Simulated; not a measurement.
# Fe9Co7: properties at the relaxed cell, part 2 of 3

Aim: for Fe9Co7, compare with the cell as listed and measure the bulk modulus from energies at several volumes.

DFT r2SCAN, scalar-relativistic, plane waves, PAW. The steps go on from the part before.

## 3. Atoms relaxed in the listed cell

input.yaml reads:

```yaml
crystal:
  lattice:
    - [5.67308726, 0.0, 0.0]
    - [0.0, 5.67308726, 0.0]
    - [0.0, 0.0, 5.67308726]
  atoms:
    - { symbol: Fe, position: [0.74957907, 0.74957907, 0.74957907], spin: 3.34 }
    - { symbol: Fe, position: [0.25042093, 0.74957907, 0.74957907], spin: 3.34 }
    - { symbol: Fe, position: [0.25042093, 0.25042093, 0.25042093], spin: 3.34 }
    - { symbol: Fe, position: [0.74957907, 0.25042093, 0.74957907], spin: 3.34 }
    - { symbol: Fe, position: [0.74957907, 0.74957907, 0.25042093], spin: 3.34 }
    - { symbol: Fe, position: [0.74957907, 0.25042093, 0.25042093], spin: 3.34 }
    - { symbol: Fe, position: [0.25042093, 0.25042093, 0.74957907], spin: 3.34 }
    - { symbol: Fe, position: [0.25042093, 0.74957907, 0.25042093], spin: 3.34 }
    - { symbol: Fe, position: [0.0, 0.0, 0.0], spin: 2.91 }
    - { symbol: Co, position: [0.0, 0.5, 0.5], spin: 2.12 }
    - { symbol: Co, position: [0.5, 0.0, 0.0], spin: 2.13 }
    - { symbol: Co, position: [0.5, 0.5, 0.0], spin: 2.12 }
    - { symbol: Co, position: [0.5, 0.0, 0.5], spin: 2.12 }
    - { symbol: Co, position: [0.0, 0.0, 0.5], spin: 2.13 }
    - { symbol: Co, position: [0.5, 0.5, 0.5], spin: 2.13 }
    - { symbol: Co, position: [0.0, 0.5, 0.0], spin: 2.13 }
basis:
  ecutwfc: 500
kpoints:
  mp_grid: { grid: [6, 6, 6] }
hamiltonian:
  xc: r2scan
scf:
  occupations: { method: gaussian, width: 0.1 }
output:
  forces: true
  stress: true
  eigenvalues: true
  populations: true
magnetization:
  spin_polarized: true
relax:
  adjacent_minimum: "off"
  f_tol: 0.01
  max_steps: 40
```

Started as:

```console
> dft run input.yaml --threads 4 --pin off --max-ram 10240MiB --backend cpu --events-out ev --progress --plain --runs-dir out
```

Output:

```text
[... 74 lines left out ...]
SCF 3 converged in 2 iterations: F = -76297.218221 eV  dr2 = 2.14e-9
SCF converged after 2 iterations
Stability not checked: this state was not tested for a lower state beside it, because the mixer in use, unlike msr1, does not test its closes by its own steps (another_mixer; see scf.mixing.algorithm and scf.lower_state_search)
Magnetization: 38.4579 μB (150.7289 up, 112.2711 down)
Absolute magnetization: 42.9566 μB (∫|ρ↑−ρ↓|, with the PAW one-centre terms)
Spin contamination: 1.4553 ħ² per cell (⟨S²⟩ above its minimum at these occupations)
Per-site moments (μB) at R_I (Å): [(3.0345271946463406, 1.0116078854546753), (3.034527194646337, 1.0116078854546753), (3.0345271946463366, 1.0116078854546753), (3.034527194646334, 1.0116078854546753), (3.0345271946463375, 1.0116078854546753), (3.0345271946463352, 1.0116078854546753), (3.0345271946463352, 1.0116078854546753), (3.0345271946463352, 1.0116078854546753), (2.6494666774681486, 1.0150201596267399), (1.9286257483351215, 1.0127465876313533), (1.9395826429683554, 1.0138840109222658), (1.9286257483351188, 1.0127465876313533), (1.9286257483351228, 1.0127465876313533), (1.9395826429683536, 1.0138840109222658), (1.9387582941425094, 1.0116078854546753), (1.939582642968354, 1.0138840109222658)]
Free energy (F): -76297.218221 eV
Harris-Foulkes:  -76297.218221 eV  (|F-HF|=1.94e-9)
Internal energy: -76297.199377 eV  (E = F + TS)
E sigma→0 (E₀):  -76297.208799 eV
Entropy (-TS):   -0.018844 eV (-1.178 meV/atom)
Fermi energy:    18.533235 eV
--- Per-component energies (eV) ---
  E_band       = -4132.253062
  E_kinetic    = 6303.384310
  E_local      = -39011.477793  (includes V_loc(G=0)·N_el)
  E_nonlocal   = 5204.780523
  E_hartree    = 16361.747331
  E_xc         = -2119.347438
  E_vxc        = -3117.362510  (∫ρ·V_xc dr)
  E_paw        = -23081.094999  (= ΣΔE_a)
  E_vpaw       = -6446.572619  (= ΣTr[D̂ρ^β])
  E_aug_tail   = 0.002661  (compensation charges beyond the density's cutoff)
  E_vtau       = 211.493573  (kinetic-family band-sum trace: ∫τ·v_τ [+ j·A + Jᵃ·Aᵃ] dr)
  E_ewald      = -39950.522255
  E_core_change = -4.671718  (= ΣΔE_core)
  E_smearing   = -0.018844  (= −TS)
  E_closure    = -0.000000  (closes the sum)
  Σ components = -76297.218221   (vs F -76297.218221, Δ=0.00e0)
--- Forces (eV/Å), atoms counted from 1 ---
  atom   1  Fe     0.00299989     0.00299989     0.00299989
  atom   2  Fe    -0.00299989     0.00299989     0.00299989
  atom   3  Fe    -0.00299989    -0.00299989    -0.00299989
  atom   4  Fe     0.00299989    -0.00299989     0.00299989
  atom   5  Fe     0.00299989     0.00299989    -0.00299989
  atom   6  Fe     0.00299989    -0.00299989    -0.00299989
  atom   7  Fe    -0.00299989    -0.00299989     0.00299989
  atom   8  Fe    -0.00299989     0.00299989    -0.00299989
  atom   9  Fe     0.00000000    -0.00000000    -0.00000000
  atom  10  Co     0.00000000    -0.00000000     0.00000000
  atom  11  Co     0.00000000    -0.00000000    -0.00000000
  atom  12  Co     0.00000000    -0.00000000     0.00000000
  atom  13  Co     0.00000000    -0.00000000    -0.00000000
  atom  14  Co     0.00000000     0.00000000     0.00000000
  atom  15  Co     0.00000000     0.00000000     0.00000000
  atom  16  Co     0.00000000     0.00000000     0.00000000
  max |Σ_I F_I| component: 6.94e-18 eV/Å
--- Stress (GPa, compression-positive) ---
        0.141023      -0.000000       0.000000
       -0.000000       0.141023       0.000000
        0.000000       0.000000       0.141023
  P = ⅓ Tr σ = 0.1410 GPa (1.410 kbar)
--- Band table (eV; the first three rows and the last of 40) ---
  k-point 0 ↑: bands = ["-81.9888", "-81.9760", "-81.9754", "-81.9754", "-81.9613", "-81.9613", "-81.9608", "-74.5986", "-74.5936", "-74.5936", "-74.5936", "-74.5886", "-74.5886", "-74.5886", "-74.5838", "-73.4345", "-43.8056", "-43.8056", "-43.8056", "-43.8046", "-43.8046", "-43.8046", "-43.7991", "-43.7991", "-43.7991", "-43.7631", "-43.7631", "-43.7631", "-43.7572", "-43.7572", "-43.7572", "-43.7570", "-43.7570", "-43.7570", "-43.7527", "-43.7527", "-43.7527", "-39.3364", "-39.3364", "-39.3233", "-39.3233", "-39.3233", "-39.3119", "-39.3119", "-39.3119", "-39.2980", "-39.2980", "-39.2980", "-39.2702", "-39.2702", "-39.2702", "-39.2652", "-39.2652", "-39.2402", "-39.2136", "-39.2136", "-39.2136", "-39.1866", "-39.1866", "-39.1866", "-39.1688", "-38.1301", "-38.1301", "-38.1301", "9.0864", "12.2661", "12.2661", "12.3221", "12.3966", "12.3966", "12.5200", "12.5200", "12.5200", "12.7416", "12.7416", "12.7416", "12.8791", "12.8791", "12.9487", "13.7501", "13.7501", "13.7501", "13.7673", "13.7673", "13.7673", "13.8126", "13.8126", "13.8126", "13.9494", "13.9494", "13.9494", "14.1695", "14.2716", "14.2716", "14.3167", "14.3167", "14.3167", "14.7728", "14.7728", "14.7728", "14.9473", "14.9473", "14.9473", "15.0065", "15.0065", "15.0065", "15.4688", "15.4688", "15.4688", "15.5605", "15.5605", "15.5605", "15.6281", "15.6281", "15.7149", "15.7496", "15.7496", "15.8215", "15.8300", "15.8300", "15.8987", "15.9064", "15.9064", "15.9064", "15.9154", "15.9154", "15.9407", "15.9407", "15.9630", "15.9630", "15.9630", "16.1883", "16.1883", "16.1883", "16.3024", "16.3024", "17.0664", "17.0664", "17.0664", "17.2079", "17.2666", "17.2666", "17.2666", "17.3122", "17.3122", "17.3122", "17.3586", "17.3586", "17.4578", "17.4578", "17.4578", "18.2924", "18.2924", "18.2924", "18.3796", "18.3796", "18.3796", "24.5540", "24.5540", "24.7453", "24.8418", "24.8418", "24.8418", "26.3306", "26.3306", "26.3306", "26.3400", "26.3400", "26.3400", "27.9121", "27.9121", "27.9121", "28.1918", "28.8645", "33.4865", "33.4865", "34.8611", "34.8611", "34.8611", "35.0205", "35.0205", "35.0205", "35.1261", "35.1261", "35.1261"]
  k-point 1 ↑: bands = ["-81.9888", "-81.9760", "-81.9754", "-81.9754", "-81.9614", "-81.9613", "-81.9609", "-74.5983", "-74.5939", "-74.5932", "-74.5932", "-74.5889", "-74.5889", "-74.5882", "-74.5841", "-73.4345", "-43.8055", "-43.8055", "-43.8043", "-43.8043", "-43.8034", "-43.8019", "-43.7995", "-43.7995", "-43.7970", "-43.7640", "-43.7628", "-43.7628", "-43.7597", "-43.7584", "-43.7574", "-43.7574", "-43.7570", "-43.7570", "-43.7550", "-43.7528", "-43.7528", "-39.3355", "-39.3333", "-39.3241", "-39.3216", "-39.3216", "-39.3122", "-39.3122", "-39.3085", "-39.2999", "-39.2965", "-39.2965", "-39.2721", "-39.2721", "-39.2699", "-39.2680", "-39.2655", "-39.2394", "-39.2156", "-39.2126", "-39.2126", "-39.1886", "-39.1886", "-39.1857", "-39.1703", "-38.1301", "-38.1300", "-38.1300", "9.2337", "12.1175", "12.3166", "12.3369", "12.3928", "12.4526", "12.4615", "12.5584", "12.5584", "12.6208", "12.7926", "12.7926", "12.8942", "12.9327", "13.1158", "13.6293", "13.6397", "13.7277", "13.7277", "13.7708", "13.7708", "13.8282", "13.8511", "13.8511", "13.8727", "13.9479", "13.9479", "14.1399", "14.1676", "14.2288", "14.4482", "14.4482", "14.5561", "14.7702", "14.7702", "14.8066", "14.8263", "14.8263", "14.9326", "14.9326", "15.0843", "15.1007", "15.1379", "15.1571", "15.5304", "15.5526", "15.5526", "15.6575", "15.6575", "15.6689", "15.6786", "15.6786", "15.7069", "15.7389", "15.7742", "15.8069", "15.8327", "15.8688", "15.9084", "15.9128", "15.9341", "15.9479", "15.9479", "15.9522", "15.9717", "16.0129", "16.0805", "16.1822", "16.2900", "16.3136", "16.3136", "16.3268", "16.6205", "16.7374", "16.7374", "16.9890", "16.9890", "17.0268", "17.2102", "17.3182", "17.3182", "17.3205", "17.3827", "17.3827", "17.3934", "17.4041", "18.1960", "18.2621", "18.2621", "18.2694", "18.5863", "19.0630", "19.0630", "24.6353", "24.6413", "24.6413", "24.8705", "25.0509", "25.1943", "25.3375", "25.3375", "25.9117", "26.0165", "26.8231", "28.1032", "28.1032", "28.1928", "28.1928", "28.9853", "29.5748", "32.7946", "32.9454", "33.0905", "33.0905", "33.2128", "33.2128", "33.5352", "34.2815", "34.8811", "35.0611", "35.0611"]
  k-point 2 ↑: bands = ["-81.9887", "-81.9758", "-81.9755", "-81.9753", "-81.9614", "-81.9613", "-81.9610", "-74.5974", "-74.5948", "-74.5923", "-74.5923", "-74.5898", "-74.5898", "-74.5874", "-74.5850", "-73.4345", "-43.8055", "-43.8055", "-43.8033", "-43.8033", "-43.8005", "-43.8005", "-43.7982", "-43.7952", "-43.7918", "-43.7675", "-43.7665", "-43.7622", "-43.7622", "-43.7607", "-43.7595", "-43.7580", "-43.7580", "-43.7568", "-43.7568", "-43.7531", "-43.7531", "-39.3331", "-39.3265", "-39.3251", "-39.3181", "-39.3181", "-39.3132", "-39.3132", "-39.3057", "-39.2994", "-39.2921", "-39.2921", "-39.2774", "-39.2774", "-39.2759", "-39.2690", "-39.2664", "-39.2373", "-39.2201", "-39.2098", "-39.2098", "-39.1933", "-39.1933", "-39.1830", "-39.1742", "-38.1302", "-38.1300", "-38.1300", "9.6659", "11.2202", "12.4583", "12.4892", "12.6064", "12.6146", "12.6445", "12.6620", "12.6620", "12.8480", "12.8523", "12.8523", "12.8765", "12.9062", "13.0664", "13.2345", "13.3501", "13.7066", "13.7066", "13.7467", "13.7467", "13.7846", "14.0010", "14.0010", "14.0065", "14.0580", "14.0706", "14.0706", "14.2156", "14.3278", "14.5386", "14.5386", "14.6588", "14.7177", "14.7577", "14.7577", "14.8072", "14.8072", "14.8502", "14.8502", "14.9207", "14.9482", "15.1020", "15.1020", "15.1740", "15.3017", "15.3025", "15.3648", "15.3843", "15.5488", "15.6805", "15.6805", "15.7148", "15.7607", "15.8317", "15.8776", "15.8776", "15.8791", "15.9126", "15.9145", "15.9265", "15.9265", "15.9307", "15.9696", "16.0065", "16.0215", "16.0215", "16.0386", "16.2769", "16.3381", "16.4240", "16.4483", "16.5802", "16.5802", "16.5906", "16.7306", "16.7306", "16.9112", "17.0438", "17.1603", "17.1603", "17.2540", "17.4819", "17.5017", "17.5616", "17.5616", "17.9844", "18.0407", "18.0691", "18.0691", "20.2472", "20.2472", "20.3480", "23.0600", "23.0600", "24.6899", "24.7507", "24.9661", "25.3580", "25.5340", "26.3676", "26.5123", "26.6453", "26.6453", "28.9203", "28.9203", "29.9987", "29.9987", "30.4063", "30.5537", "30.6140", "30.7015", "30.7015", "31.1650", "31.5222", "31.5222", "33.6812", "33.9146", "33.9146", "34.3414", "34.8019"]
  k-point 19 ↓: bands = ["-78.7736", "-78.7519", "-78.7519", "-78.7519", "-78.7485", "-78.7485", "-78.7485", "-69.9393", "-69.9384", "-69.9383", "-69.9383", "-69.9383", "-69.9381", "-69.9381", "-69.9381", "-69.3381", "-40.6425", "-40.6425", "-40.6425", "-40.6258", "-40.6258", "-40.6258", "-40.6257", "-40.6257", "-40.6257", "-40.6212", "-40.6212", "-40.6212", "-40.6211", "-40.6211", "-40.6211", "-40.6204", "-40.6204", "-40.6202", "-40.6060", "-40.6060", "-40.6058", "-34.6830", "-34.6830", "-34.6830", "-34.6636", "-34.6636", "-34.6636", "-34.6628", "-34.6628", "-34.6628", "-34.6617", "-34.6617", "-34.6616", "-34.6616", "-34.6616", "-34.6602", "-34.6602", "-34.6602", "-34.6602", "-34.6602", "-34.6511", "-34.6499", "-34.6480", "-34.6480", "-34.6480", "-34.0639", "-34.0639", "-34.0639", "12.1363", "12.1449", "12.1449", "12.1449", "12.1727", "12.1727", "12.1727", "12.4040", "15.9920", "15.9920", "15.9936", "15.9936", "15.9936", "16.0049", "16.0049", "16.0049", "16.0419", "16.0419", "16.0419", "16.0809", "16.0809", "16.0809", "16.1082", "16.1082", "16.3255", "16.3470", "16.3470", "16.3470", "16.3866", "16.4043", "16.4043", "16.4043", "16.5496", "16.5496", "16.5508", "16.5508", "16.5508", "16.5788", "16.5788", "16.5788", "16.5825", "16.5825", "16.5825", "16.6982", "16.6982", "17.1359", "17.1359", "17.1359", "19.8232", "19.8232", "19.8285", "19.8285", "19.8285", "19.8525", "19.8525", "19.8525", "19.8634", "19.8634", "19.8634", "19.8909", "19.8909", "19.9263", "19.9263", "19.9263", "19.9883", "20.0225", "20.0534", "20.0534", "20.0534", "20.0927", "20.0927", "20.0927", "20.0945", "20.0945", "20.0954", "20.0954", "20.0954", "20.0958", "20.0958", "20.0958", "20.1029", "20.1029", "20.1029", "20.6659", "20.6659", "20.6659", "20.9087", "20.9087", "26.0240", "26.0240", "26.0240", "26.0241", "26.0241", "26.0353", "26.0353", "26.0353", "26.1860", "26.1860", "26.1860", "26.2240", "26.2240", "26.2240", "26.3064", "26.3064", "28.3300", "28.3824", "28.3824", "28.3824", "28.4539", "28.4539", "28.4539", "28.9062", "34.7694", "34.7694", "34.7694", "34.7791", "34.7791", "34.7899", "34.7899", "34.7899", "34.8716"]
--- Relaxed structure (2 steps of the walk, 2 accepted, 0 SCFs on fresh bases) ---
  F+E_penalty+E_count = -76297.21822133 eV   max|allowed force component| = 3.000e-3 eV/Å
  atoms:
    - { symbol: Fe, position: [0.74957907, 0.74957907, 0.74957907] }
    - { symbol: Fe, position: [0.25042093, 0.74957907, 0.74957907] }
    - { symbol: Fe, position: [0.25042093, 0.25042093, 0.25042093] }
    - { symbol: Fe, position: [0.74957907, 0.25042093, 0.74957907] }
    - { symbol: Fe, position: [0.74957907, 0.74957907, 0.25042093] }
    - { symbol: Fe, position: [0.74957907, 0.25042093, 0.25042093] }
    - { symbol: Fe, position: [0.25042093, 0.25042093, 0.74957907] }
    - { symbol: Fe, position: [0.25042093, 0.74957907, 0.25042093] }
    - { symbol: Fe, position: [0.0, 0.0, 0.0] }
    - { symbol: Co, position: [0.0, 0.5, 0.5] }
    - { symbol: Co, position: [0.5, 0.0, 0.0] }
    - { symbol: Co, position: [0.5, 0.5, 0.0] }
    - { symbol: Co, position: [0.5, 0.0, 0.5] }
    - { symbol: Co, position: [0.0, 0.0, 0.5] }
    - { symbol: Co, position: [0.5, 0.5, 0.5] }
    - { symbol: Co, position: [0.0, 0.5, 0.0] }
--- Löwdin populations: 16 sites ---
  site symbol       q [e]    m [muB]
     0     Fe     15.6844     3.0537
     1     Fe     15.6844     3.0537
     2     Fe     15.6844     3.0537
     3     Fe     15.6844     3.0537
     4     Fe     15.6844     3.0537
     5     Fe     15.6844     3.0537
     6     Fe     15.6844     3.0537
     7     Fe     15.6844     3.0537
     8     Fe     15.8455     2.6982
     9     Co     16.7693     1.9032
    10     Co     16.7576     1.9137
    11     Co     16.7693     1.9032
    12     Co     16.7693     1.9032
    13     Co     16.7576     1.9137
    14     Co     16.7698     1.9060
    15     Co     16.7576     1.9137
  spilling = 0.016460 (of n_electrons = 263.000000)
```

Run time: 6.4 min. Hardware: 4 threads of Intel Xeon at 2.50GHz (Skylake/Cascade Lake), shared host; peak memory 2.9 GiB.

Per atom:

| atom | moment in the atom's sphere (μB) | Löwdin electrons |
| --- | --- | --- |
| Fe1 | 3.03 | 15.68 |
| Fe2 | 3.03 | 15.68 |
| Fe3 | 3.03 | 15.68 |
| Fe4 | 3.03 | 15.68 |
| Fe5 | 3.03 | 15.68 |
| Fe6 | 3.03 | 15.68 |
| Fe7 | 3.03 | 15.68 |
| Fe8 | 3.03 | 15.68 |
| Fe9 | 2.65 | 15.85 |
| Co10 | 1.93 | 16.77 |
| Co11 | 1.94 | 16.76 |
| Co12 | 1.93 | 16.77 |
| Co13 | 1.93 | 16.77 |
| Co14 | 1.94 | 16.76 |
| Co15 | 1.94 | 16.77 |
| Co16 | 1.94 | 16.76 |

The Löwdin counts miss 4.33 of the 263 electrons, which the atomic orbitals do not span, so they are no charges.

[end of part 2 of 3]
